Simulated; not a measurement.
# CaMg: convergence with scf exx energy threshold

Input of the first run (scf exx energy threshold 0.01); the others differ in this setting and in those tied to it:

Contents of input.yaml:

```yaml
crystal:
  lattice:
    - [3.6681185438, 0.0, 0.0]
    - [-1.8340592719, 3.176683843, 0.0]
    - [0.0, 0.0, 5.622298]
  atoms:
    - { symbol: Ca, position: [0.0, 0.0, 0.5] }
    - { symbol: Mg, position: [0.6666666667, 0.3333333333, 0.0] }
hamiltonian:
  xc: hse06
  pseudopotentials: { kind: paw }
kpoints:
  mp_grid: { grid: [4, 4, 3] }
scf:
  occupations: { method: gaussian, width: 0.1 }
  exx: { energy_threshold: 0.01 }
output:
  forces: true
  stress: true
  eigenvalues: true
```

Potentials or basis: built-in PAW.

Run with:

```sh
$ dft run input.yaml --threads 2 --pin off --max-ram 5632MiB --backend cpu --events-out ev --progress --plain --runs-dir out
```

The cell comes from a database or a generator and needn't be the stable form of this composition.

Hardware: 2 threads of Arm Neoverse V2 (shared host).

```
scf exx energy threshold  energy less the tightest run, at zero smearing (meV/atom)  SCF cycles  CPU time (s)  peak memory (GiB)
                    0.01                                                       0.00          17            13               0.56
                   0.001                                                       0.00          17            13               0.56
                  0.0001                                                       0.00          17            13               0.56
                   1e-05                                                       0.00          17            13               0.56
                   1e-06                                                       0.00          18            13               0.56
                   1e-07                                                       0.00          21            15               0.56
```

Against the tightest run, the energy stays within 1 meV/atom from 0.01 on. The tightest run that finished is the yardstick and may itself not be fully converged.

Caveat, for the tightest run too: the k mesh is coarse (spacing up to 0.49 Å⁻¹), so the values aren't converged, least of all with exact exchange.
